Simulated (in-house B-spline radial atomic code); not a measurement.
**Pu⁴⁶⁺: excited configurations**

How much energy does it take to promote electrons of Pu⁴⁶⁺ to other shells? Each configuration is solved by itself and compared with the reference.

The numbers are computed with in-house B-spline radial atomic code version 1 (Dirac-Hartree-Fock, average of configuration, Fermi nucleus, basis-set limit), except any that are marked as measured or tabulated.

## 1. What is computed

```
element       : plutonium (Z = 94)
charge        : +46
electrons     : 48
configuration : [Kr] 4d10 4f2
Hamiltonian   : Dirac-Coulomb
nucleus       : Fermi, rms radius 5.895 fm
```

Outer shells as boxes (Hund's rule):

[Kr] 4d10 4f2
```
[Kr] core
4d [↑↓][↑↓][↑↓][↑↓][↑↓]
4f [↑ ][↑ ][  ][  ][  ][  ][  ]
```

The boxes draw the filling by Hund's rule, which heavy ions in jj coupling don't follow; these runs average over all states of the configuration.

Settings, as recorded:

```ini
Z = 94
electrons = 48.0
configuration = [Kr] 4d10 4f2
hamiltonian = dirac
method = hf
spin_polarised = False
nucleus = fermi
rms_radius = 5.8948
mass_number = 244
atomic_mass = 244.064204401
speed_of_light = 137.035999084
```

The reference is known from an earlier run: -28297.402002 hartree in all. Up to eight levels, counted from the top:

| orbital | occupation | energy (eV) | <r> (bohr) |
| --- | --- | --- | --- |
| 3d5/2 | 6 | -5875.21 | 0.1353 |
| 4s1/2 | 2 | -3448.06 | 0.2938 |
| 4p1/2 | 2 | -3274.48 | 0.2899 |
| 4p3/2 | 4 | -2964.50 | 0.3183 |
| 4d3/2 | 4 | -2690.30 | 0.3079 |
| 4d5/2 | 6 | -2629.76 | 0.3161 |
| 4f5/2 | 0.857143 | -2321.14 | 0.2880 |
| 4f7/2 | 1.14286 | -2303.58 | 0.2915 |

## 2. Run with [Kr] 4d10 4f1 5f1

Changes to the settings of step 1:

```diff
@@ -2,3 +2,3 @@
 electrons = 48.0
-configuration = [Kr] 4d10 4f2
+configuration = [Kr] 4d10 4f1 5f1
 hamiltonian = dirac
```

Main fields of the result record, rounded:

```text
status: converged
iterations: 19
energy [hartree]: {"total": -28263.2630466, "kinetic": 35251.953639, "nuclear": -69539.7787167, "coulomb": 6420.71542613, "exact_exchange": -396.153395024}
breit [hartree]: {"gaunt": 44.6793, "retardation": -4.656855, "frequency_dependence": -1.118344}
qed [hartree]: {"self_energy": 37.17907, "uehling": -9.574405, "wichmann_kroll": 0.522561}
total_with_corrections [hartree]: -28196.1947403
orbitals [hartree, bohr; first row names the columns]:
  - ["name", "occ", "eps", "<r>"]
  - ["1s1/2", 2.0, -4586.5759, 0.013226]
  - ["2s1/2", 2.0, -933.8998, 0.054676]
  - ["2p1/2", 2.0, -903.00116, 0.044196]
  - ["2p3/2", 4.0, -746.25501, 0.054658]
  - ["3s1/2", 2.0, -297.3904, 0.14149]
  - ["3p1/2", 2.0, -283.48214, 0.13281]
  - ["3p3/2", 4.0, -246.23703, 0.15087]
  - ["3d3/2", 4.0, -224.66745, 0.12996]
  - ["3d5/2", 6.0, -217.25446, 0.13525]
  - ["4s1/2", 2.0, -127.66305, 0.29301]
  - ["4p1/2", 2.0, -121.28528, 0.28907]
  - ["4p3/2", 4.0, -109.80573, 0.31725]
  - ["4d3/2", 4.0, -99.739185, 0.30668]
  - ["4d5/2", 6.0, -97.492655, 0.31472]
  - ["4f5/2", 0.42857, -81.744159, 0.26266]
  - ["4f7/2", 0.57143, -81.049358, 0.26589]
  - ["5f5/2", 0.42857, -55.579776, 0.59031]
  - ["5f7/2", 0.57143, -55.366667, 0.59408]
sum_r [bohr^k]: {"-1": 739.9624, "1": 9.331437, "2": 2.839238}
energy_minus_base [hartree]: 34.1389549
energy_minus_base_with_corrections [hartree]: 34.1347794
```

Wall time 1.1 s (1 thread, shared host).

energy_minus_base is the energy less that of the reference run.

## 3. [Kr] 4d9 4f2 8d1

Changes to the settings of step 2:

```diff
@@ -2,3 +2,3 @@
 electrons = 48.0
-configuration = [Kr] 4d10 4f1 5f1
+configuration = [Kr] 4d9 4f2 8d1
 hamiltonian = dirac
```

From the record:

```text
status: converged
iterations: 8
energy [hartree]: {"total": -28219.7727804, "kinetic": 35206.3888462, "nuclear": -69396.3154364, "coulomb": 6362.82934823, "exact_exchange": -392.675538548}
breit [hartree]: {"gaunt": 44.60189, "retardation": -4.645498, "frequency_dependence": -1.118181}
qed [hartree]: {"self_energy": 37.17957, "uehling": -9.575113, "wichmann_kroll": 0.5225991}
total_with_corrections [hartree]: -28152.7705625
orbitals [hartree, bohr; first row names the columns]:
  - ["name", "occ", "eps", "<r>"]
  - ["1s1/2", 2.0, -4588.1146, 0.013226]
  - ["2s1/2", 2.0, -935.33634, 0.05467]
  - ["2p1/2", 2.0, -904.46905, 0.044189]
  - ["2p3/2", 4.0, -747.68494, 0.054647]
  - ["3s1/2", 2.0, -298.52461, 0.14145]
  - ["3p1/2", 2.0, -284.64068, 0.13276]
  - ["3p3/2", 4.0, -247.36164, 0.15081]
  - ["3d3/2", 4.0, -225.83485, 0.13006]
  - ["3d5/2", 6.0, -218.40876, 0.13537]
  - ["4s1/2", 2.0, -128.63579, 0.29288]
  - ["4p1/2", 2.0, -122.23652, 0.28892]
  - ["4p3/2", 4.0, -110.74882, 0.31707]
  - ["4d3/2", 3.6, -100.80376, 0.30619]
  - ["4d5/2", 5.4, -98.555252, 0.31418]
  - ["4f5/2", 0.85714, -87.278001, 0.28601]
  - ["4f7/2", 1.1429, -86.62327, 0.28946]
  - ["8d3/2", 0.4, -19.939314, 1.709]
  - ["8d5/2", 0.6, -19.758235, 1.7252]
sum_r [bohr^k]: {"-1": 738.4362, "1": 10.45229, "2": 5.758058}
energy_minus_base [hartree]: 77.6292211
energy_minus_base_with_corrections [hartree]: 77.5589572
```

Run time: 0.7 s. Hardware: 1 thread, shared host.

## 4. [Kr] 4d9 4f2 8f1

Changes to the settings of step 3:

```diff
@@ -2,3 +2,3 @@
 electrons = 48.0
-configuration = [Kr] 4d9 4f2 8d1
+configuration = [Kr] 4d9 4f2 8f1
 hamiltonian = dirac
```

From the record:

```text
status: converged
iterations: 8
energy [hartree]: {"total": -28218.6412803, "kinetic": 35205.02191, "nuclear": -69393.498007, "coulomb": 6362.50841204, "exact_exchange": -392.673595376}
breit [hartree]: {"gaunt": 44.59648, "retardation": -4.644683, "frequency_dependence": -1.118141}
qed [hartree]: {"self_energy": 37.17941, "uehling": -9.575143, "wichmann_kroll": 0.5226007}
total_with_corrections [hartree]: -28151.6438036
orbitals [hartree, bohr; first row names the columns]:
  - ["name", "occ", "eps", "<r>"]
  - ["1s1/2", 2.0, -4588.1449, 0.013226]
  - ["2s1/2", 2.0, -935.3557, 0.054669]
  - ["2p1/2", 2.0, -904.49158, 0.044189]
  - ["2p3/2", 4.0, -747.70393, 0.054647]
  - ["3s1/2", 2.0, -298.52606, 0.14145]
  - ["3p1/2", 2.0, -284.64337, 0.13275]
  - ["3p3/2", 4.0, -247.3632, 0.15081]
  - ["3d3/2", 4.0, -225.83814, 0.13006]
  - ["3d5/2", 6.0, -218.41138, 0.13537]
  - ["4s1/2", 2.0, -128.63851, 0.29289]
  - ["4p1/2", 2.0, -122.23916, 0.28893]
  - ["4p3/2", 4.0, -110.75252, 0.31707]
  - ["4d3/2", 3.6, -100.80643, 0.30621]
  - ["4d5/2", 5.4, -98.55808, 0.3142]
  - ["4f5/2", 0.85714, -87.280241, 0.28599]
  - ["4f7/2", 1.1429, -86.625581, 0.28944]
  - ["8f5/2", 0.42857, -18.732074, 1.7551]
  - ["8f7/2", 0.57143, -18.674841, 1.761]
sum_r [bohr^k]: {"-1": 738.4062, "1": 10.4922, "2": 5.934629}
energy_minus_base [hartree]: 78.7607212
energy_minus_base_with_corrections [hartree]: 78.6857161
```

Run time: 0.86 s. Hardware: 1 thread, shared host.

## 5. [Kr] 4d9 4f2 7d1

Changes to the settings of step 4:

```diff
@@ -2,3 +2,3 @@
 electrons = 48.0
-configuration = [Kr] 4d9 4f2 8f1
+configuration = [Kr] 4d9 4f2 7d1
 hamiltonian = dirac
```

From the record:

```text
status: converged
iterations: 8
energy [hartree]: {"total": -28226.4174153, "kinetic": 35213.1253398, "nuclear": -69420.9449161, "coulomb": 6374.13698382, "exact_exchange": -392.734822796}
breit [hartree]: {"gaunt": 44.60633, "retardation": -4.646372, "frequency_dependence": -1.118162}
qed [hartree]: {"self_energy": 37.17939, "uehling": -9.575049, "wichmann_kroll": 0.5225957}
total_with_corrections [hartree]: -28159.411719
orbitals [hartree, bohr; first row names the columns]:
  - ["name", "occ", "eps", "<r>"]
  - ["1s1/2", 2.0, -4587.8513, 0.013226]
  - ["2s1/2", 2.0, -935.0766, 0.05467]
  - ["2p1/2", 2.0, -904.2081, 0.04419]
  - ["2p3/2", 4.0, -747.42545, 0.054648]
  - ["3s1/2", 2.0, -298.27996, 0.14145]
  - ["3p1/2", 2.0, -284.39466, 0.13276]
  - ["3p3/2", 4.0, -247.11852, 0.15082]
  - ["3d3/2", 4.0, -225.58858, 0.13007]
  - ["3d5/2", 6.0, -218.16336, 0.13537]
  - ["4s1/2", 2.0, -128.41122, 0.29292]
  - ["4p1/2", 2.0, -122.01163, 0.28896]
  - ["4p3/2", 4.0, -110.52723, 0.31711]
  - ["4d3/2", 3.6, -100.58144, 0.30624]
  - ["4d5/2", 5.4, -98.333859, 0.31423]
  - ["4f5/2", 0.85714, -87.052592, 0.28608]
  - ["4f7/2", 1.1429, -86.398279, 0.28953]
  - ["7d3/2", 0.4, -26.643708, 1.2651]
  - ["7d5/2", 0.6, -26.36358, 1.2792]
sum_r [bohr^k]: {"-1": 738.6982, "1": 10.00815, "2": 4.270568}
energy_minus_base [hartree]: 70.9845862
energy_minus_base_with_corrections [hartree]: 70.9178007
```

Run time: 0.63 s. Hardware: 1 thread, shared host.

## 6. Run with [Kr] 4d10 4f1 8d1

Changes to the settings of step 5:

```diff
@@ -2,3 +2,3 @@
 electrons = 48.0
-configuration = [Kr] 4d9 4f2 7d1
+configuration = [Kr] 4d10 4f1 8d1
 hamiltonian = dirac
```

From the record:

```text
status: converged
iterations: 8
energy [hartree]: {"total": -28232.3925659, "kinetic": 35221.7248635, "nuclear": -69421.478607, "coulomb": 6363.1514925, "exact_exchange": -395.790314836}
breit [hartree]: {"gaunt": 44.67573, "retardation": -4.655062, "frequency_dependence": -1.118667}
qed [hartree]: {"self_energy": 37.18112, "uehling": -9.574702, "wichmann_kroll": 0.5225773}
total_with_corrections [hartree]: -28165.3245865
orbitals [hartree, bohr; first row names the columns]:
  - ["name", "occ", "eps", "<r>"]
  - ["1s1/2", 2.0, -4587.8412, 0.013227]
  - ["2s1/2", 2.0, -935.19513, 0.054677]
  - ["2p1/2", 2.0, -904.28913, 0.044196]
  - ["2p3/2", 4.0, -747.55074, 0.054659]
  - ["3s1/2", 2.0, -298.67934, 0.14147]
  - ["3p1/2", 2.0, -284.77334, 0.13279]
  - ["3p3/2", 4.0, -247.51449, 0.15084]
  - ["3d3/2", 4.0, -225.95599, 0.12993]
  - ["3d5/2", 6.0, -218.54066, 0.13522]
  - ["4s1/2", 2.0, -128.80223, 0.29274]
  - ["4p1/2", 2.0, -122.42736, 0.28877]
  - ["4p3/2", 4.0, -110.91756, 0.31684]
  - ["4d3/2", 4.0, -100.86175, 0.30618]
  - ["4d5/2", 6.0, -98.607357, 0.31418]
  - ["4f5/2", 0.42857, -87.465665, 0.28568]
  - ["4f7/2", 0.57143, -86.807697, 0.28912]
  - ["8d3/2", 0.4, -19.944724, 1.7085]
  - ["8d5/2", 0.6, -19.763604, 1.7247]
sum_r [bohr^k]: {"-1": 738.7039, "1": 10.47187, "2": 5.770784}
energy_minus_base [hartree]: 65.0094356
energy_minus_base_with_corrections [hartree]: 65.0049332
```

Run time: 0.84 s. Hardware: 1 thread, shared host.

Radial density 4πr²n(r) and radial functions P(r) = rR(r):

| r (bohr) | 4πr²n | 4f7/2 | 8d5/2 |
| --- | --- | --- | --- |
| 0.00152 | 43.04 | 0.0000 | 0.0000 |
| 0.00234 | 69.31 | 0.0000 | 0.0001 |
| 0.00363 | 103.2 | 0.0000 | 0.0005 |
| 0.00561 | 134.8 | 0.0001 | 0.0017 |
| 0.00868 | 147.4 | 0.0003 | 0.0055 |
| 0.0134 | 135.1 | 0.0014 | 0.0170 |
| 0.0208 | 132.6 | 0.0067 | 0.0487 |
| 0.0321 | 170.6 | 0.0291 | 0.1218 |
| 0.0497 | 175.1 | 0.1138 | 0.2489 |
| 0.0769 | 149.8 | 0.3738 | 0.3486 |
| 0.119 | 170.7 | 0.9612 | 0.1685 |
| 0.184 | 87.53 | 1.7485 | -0.3339 |
| 0.285 | 88.45 | 1.9455 | -0.2083 |
| 0.440 | 29.43 | 1.0633 | 0.5282 |
| 0.681 | 0.9305 | 0.1958 | -0.5162 |
| 1.05 | 0.2732 | 0.0068 | 0.5026 |
| 1.63 | 0.3815 | 0.0000 | -0.5951 |
| 2.52 | 0.2104 | 0.0000 | -0.4678 |
| 3.90 | 2.164e-05 | 0.0000 | -0.0048 |
| 6.04 | 5.958e-09 | 0.0000 | 0.0001 |

Clear maxima of the radial density (full grid of the record): 0.0087, 0.040, 0.12, 0.28, 2.0 bohr.

X-ray form factor of the spherical density:

| sinθ/λ (1/Å) | f (electrons) |
| --- | --- |
| 0 | 48.000 |
| 0.1 | 47.597 |
| 0.2 | 46.611 |
| 0.3 | 45.436 |
| 0.4 | 44.222 |
| 0.6 | 41.184 |
| 0.8 | 37.322 |
| 1 | 33.312 |
| 1.4 | 25.812 |
| 1.8 | 20.362 |
| 2.5 | 15.189 |
| 4 | 9.334 |
| 6 | 5.294 |

## 7. Energies above the reference

| net move | configuration | energy above the reference (eV) | with Breit, QED, recoil (eV) | largest <r> (bohr) |
| --- | --- | --- | --- | --- |
| 4f → 5f | [Kr] 4d10 4f1 5f1 | 928.97 | 928.85 | 0.594 |
| 4f → 8d | [Kr] 4d10 4f1 8d1 | 1769.00 | 1768.87 | 1.72 |
| 4d → 7d | [Kr] 4d9 4f2 7d1 | 1931.59 | 1929.77 | 1.28 |
| 4d → 8d | [Kr] 4d9 4f2 8d1 | 2112.40 | 2110.49 | 1.73 |
| 4d → 8f | [Kr] 4d9 4f2 8f1 | 2143.19 | 2141.15 | 1.76 |

Quantum defects of the promoted electron, δ = n − ζ/√(−2ε) with ζ = 47 and ε its orbital energy in hartree:

| promotion | δ |
| --- | --- |
| 4f → 5f | 0.537 |
| 4f → 8d | 0.538 |
| 4d → 7d | 0.541 |
| 4d → 8d | 0.537 |
| 4d → 8f | 0.315 |

**Reading.** At the bottom stands 4f → 5f (928.97 eV), at the top 4d → 8f (2143.19 eV). Of those tabulated, the defect is largest for 7d (0.54) and least for 8f (0.31). Two partly filled shells share a symmetry and can mix in the average, which may lower the energy, for: 4f → 5f; 4d → 7d; 4d → 8d; 4d → 8f. These are averages over configurations, without correlation, not spectroscopic levels.
